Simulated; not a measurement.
# CHGaS (triplet): correlated methods under varied settings at a displaced geometry (v1), part 2 of 2

Gaussian basis; the settings change from run to run.

## 8. CCSD(T) on UHF/cc-pVDZ

File in.yaml:

```yaml
crystal:
  periodic: [false, false, false]
  atoms:
    - {symbol: Ga, position_ang: [0.002336, -0.317455, 2.452239]}
    - {symbol: C, position_ang: [0.001461, -0.125878, 0.457515]}
    - {symbol: S, position_ang: [0.049468, -0.382819, -1.238677]}
    - {symbol: H, position_ang: [-0.053266, 0.826152, -1.671076]}
basis:
  gaussian: {orbitals: cc-pVDZ}
magnetization: {spin_polarized: true, initial_magnetization: 2}
correlation: {method: ccsd_t, electrons: outside_noble_gas}
scf: {lower_state_search: off}
```

Command:

```console
$ dft run in.yaml --threads 1 --pin off --events-out ev --progress --plain --max-ram 2393MiB
```

The log of the run:

```text
Functional definition: HF
  name "HF"
  cite "Fock, Z. Phys. 61, 126 (1930) doi:10.1007/BF01340294"
  parent pbe
  exchange = exact_x
  correlation = 0
these checks for a lower state are left out or cut short: stability, starts, cluster_reference, orbital_swaps, neighbouring_geometries, increment
696 factors; integrals over basis functions are off by at most 1.1e-3 eV
mean field evaluation 1: about -64193.0253 eV, gradient 1.1e1 eV
mean field evaluation 2: about -64193.0312 eV, gradient 1.1e1 eV
mean field evaluation 4: about -64194.6201 eV, gradient 2.8e0 eV
mean field evaluation 8: about -64194.8166 eV, gradient 2.2e-1 eV
mean field -64194.81918038 eV, -2359.1160920675 hartree, gradient 2.0e-6 eV, S^2 2.056691; 0 other end points of the search recorded, 0 dependent functions left out
20 core orbitals not correlated: weight in the atoms' cores, before any rotation towards them, 0.992 or more for the frozen orbitals, at most 0.004 for the correlated occupied ones
reference -64194.81918038 eV, -2359.1160920675 hartree; 8, 6 occupied and 36, 38 virtual orbitals, 696 factors
second order -7.06150347 eV of doubles, -0.00000000 eV of singles
cycle   1  -7.78659695 eV  change   -7.3e-1 eV  update   9.6e-2
cycle   2  -8.14370349 eV  change   -3.6e-1 eV  update   4.0e-2
cycle   3  -8.22214018 eV  change   -7.8e-2 eV  update   2.3e-2
cycle   4  -8.22602526 eV  change   -3.9e-3 eV  update   1.2e-2
cycle   5  -8.22895392 eV  change   -2.9e-3 eV  update   4.7e-3
cycle   6  -8.23057222 eV  change   -1.6e-3 eV  update   1.8e-3
cycle   7  -8.23068341 eV  change   -1.1e-4 eV  update   7.3e-4
cycle   8  -8.23078825 eV  change   -1.0e-4 eV  update   3.6e-4
cycle   9  -8.23080165 eV  change   -1.3e-5 eV  update   2.0e-4
cycle  10  -8.23075008 eV  change    5.2e-5 eV  update   1.0e-4
cycle  11  -8.23076785 eV  change   -1.8e-5 eV  update   6.4e-5
cycle  12  -8.23077301 eV  change   -5.2e-6 eV  update   4.2e-5
cycle  13  -8.23079392 eV  change   -2.1e-5 eV  update   2.5e-5
cycle  14  -8.23079041 eV  change    3.5e-6 eV  update   1.4e-5
perturbative correction -0.27945650 eV, -0.0102698370 hartree
Total energy: -64203.32942728 eV, -2359.4288378729 hartree
Checks for a lower state left out: stability, starts, cluster_reference, orbital_swaps, neighbouring_geometries, increment
```

Run time: 4.5 s. Hardware: 1 thread of Arm Neoverse N1, shared host.

From the report: ⟨S²⟩ of the determinant 2.057 (pure triplet: 2.00); correlation -8.5102 eV; T1 0.030; largest double amplitude 0.07.

## 9. MRCISD+Q(relaxed)(6,8)/STO-3G

File in.yaml:

```yaml
crystal:
  periodic: [false, false, false]
  atoms:
    - {symbol: Ga, position_ang: [0.002336, -0.317455, 2.452239]}
    - {symbol: C, position_ang: [0.001461, -0.125878, 0.457515]}
    - {symbol: S, position_ang: [0.049468, -0.382819, -1.238677]}
    - {symbol: H, position_ang: [-0.053266, 0.826152, -1.671076]}
basis:
  gaussian: {orbitals: STO-3G}
magnetization: {spin_polarized: false, initial_magnetization: 2}
correlation: {method: fic_mrcisd_q_relaxed, electrons: outside_noble_gas, active_space: {window: {electrons: 6, orbitals: 8}}}
```

Same command.

The log of the run:

```text
Functional definition: HF
  name "HF"
  cite "Fock, Z. Phys. 61, 126 (1930) doi:10.1007/BF01340294"
  parent pbe
  exchange = exact_x
  correlation = 0
350 factors; integrals over basis functions are off by at most 4.4e-5 eV
mean field evaluation 1: about -63451.3914 eV, gradient 9.9e0 eV
mean field evaluation 2: about -63451.4312 eV, gradient 9.9e0 eV
mean field evaluation 4: about -63452.6209 eV, gradient 4.3e0 eV
mean field evaluation 8: about -63453.4256 eV, gradient 1.2e0 eV
mean field evaluation 16: about -63453.5070 eV, gradient 3.2e-1 eV
mean field evaluation 32: about -63453.4569 eV, gradient 3.6e0 eV
mean field evaluation 64: about -63453.5780 eV, gradient 5.1e-1 eV
mean field evaluation 96: about -63456.5655 eV, gradient 9.0e-1 eV
mean field evaluation 128: about -63457.0481 eV, gradient 1.2e-2 eV
mean field evaluation 160: about -63456.5140 eV, gradient 5.4e0 eV
mean field evaluation 192: about -63457.1028 eV, gradient 3.7e-1 eV
mean field evaluation 224: about -63452.3250 eV, gradient 5.4e0 eV
mean field evaluation 256: about -63453.6760 eV, gradient 1.6e1 eV
mean field -63457.17378562 eV, -2332.0081238043 hartree, gradient 4.9e-6 eV, S^2 2.000000; 22 other end points of the search recorded, 0 dependent functions left out
reference -63457.17378562 eV, -2332.0081238043 hartree; 28, 26 occupied and 5, 7 virtual orbitals, 350 factors
state -63459.92088459 eV, -2332.1090778292 hartree
contracted CI cycle   1: correlation 0.00000000 eV, 0.0000000000 hartree, residual 8.62e0 eV
contracted CI cycle   2: correlation -1.84130670 eV, -0.0676667731 hartree, residual 2.38e0 eV
contracted CI cycle   3: correlation -1.99973976 eV, -0.0734890807 hartree, residual 1.17e0 eV
contracted CI cycle   4: correlation -2.03354283 eV, -0.0747313205 hartree, residual 7.10e-1 eV
contracted CI cycle   5: correlation -2.04638508 eV, -0.0752032647 hartree, residual 3.68e-1 eV
contracted CI cycle   6: correlation -2.04978204 eV, -0.0753281006 hartree, residual 1.61e-1 eV
contracted CI cycle   7: correlation -2.05049259 eV, -0.0753542130 hartree, residual 8.83e-2 eV
contracted CI cycle   8: correlation -2.05072127 eV, -0.0753626166 hartree, residual 4.76e-2 eV
contracted CI cycle   9: correlation -2.05078764 eV, -0.0753650558 hartree, residual 2.25e-2 eV
contracted CI cycle  10: correlation -2.05080214 eV, -0.0753655884 hartree, residual 1.06e-2 eV
contracted CI cycle  11: correlation -2.05080538 eV, -0.0753657075 hartree, residual 4.90e-3 eV
contracted CI cycle  12: correlation -2.05080590 eV, -0.0753657266 hartree, residual 3.10e-3 eV
contracted CI cycle  13: correlation -2.05080617 eV, -0.0753657365 hartree, residual 1.27e-3 eV
state -63459.92088459 eV, -2332.1090778292 hartree; corrected -63462.13820307 eV, -2332.1905627804 hartree
Total energy: -63462.13820307 eV, -2332.1905627804 hartree
```

Wall time 24 s (1 thread of Arm Neoverse N1, shared host); peak memory 0.26 GiB.

From the report: 3,136 determinants; active occupations 1.95, 1.78, 1.00, 0.95, 0.21, 0.06, 0.05, 0.00.

## 10. All runs side by side

Where basis and cores are those of an earlier UCCSDT(Q)/cc-pVDZ run (-64203.3977 eV), and the state is the same kind, the miss against it is given. † marks a result that the program doubts.

```tsv
level	correlated	functions	energy (eV)	from UCCSDT(Q) (meV)	time
HF/STO-3G		33	-63457.1738		9 s
CCSD on ROHF/6-31G (beside a point charge)	outside noble gas	53	-64189.1469		12 s
MP2 on UHF/cc-pVDZ	valence	64	-64202.3606		7.5 s
NEVPT2(4,5)/6-31G †	outside noble gas	53	-64188.3471		9 s
BCCD on UHF/cc-pVDZ	outside noble gas	64	-64203.0249	372.8	35 s
MP2 on ROHF/cc-pVDZ	outside noble gas	64	-64201.9185	1479.2	6.5 s
CCSD(T) on UHF/cc-pVDZ	outside noble gas	64	-64203.3294	68.3	4.5 s
MRCISD+Q(relaxed)(6,8)/STO-3G	outside noble gas	33	-63462.1382		24 s
```

## 11. Outcome

The summary covers parts 1 to 2.

| quantity | value |
| --- | --- |
| runs | 8 |
| quickest | CCSD(T) on UHF/cc-pVDZ, 4.5 s |
| slowest | BCCD on UHF/cc-pVDZ, 35 s |

Total energies in different bases, with other cores or another treatment of relativity can't be set against each other. BCCD on UHF/cc-pVDZ took 8 times as long as CCSD(T) on UHF/cc-pVDZ; the jobs differ in more than the method. Among the correlated runs with a miss given, it spans +68 to +1479 meV.
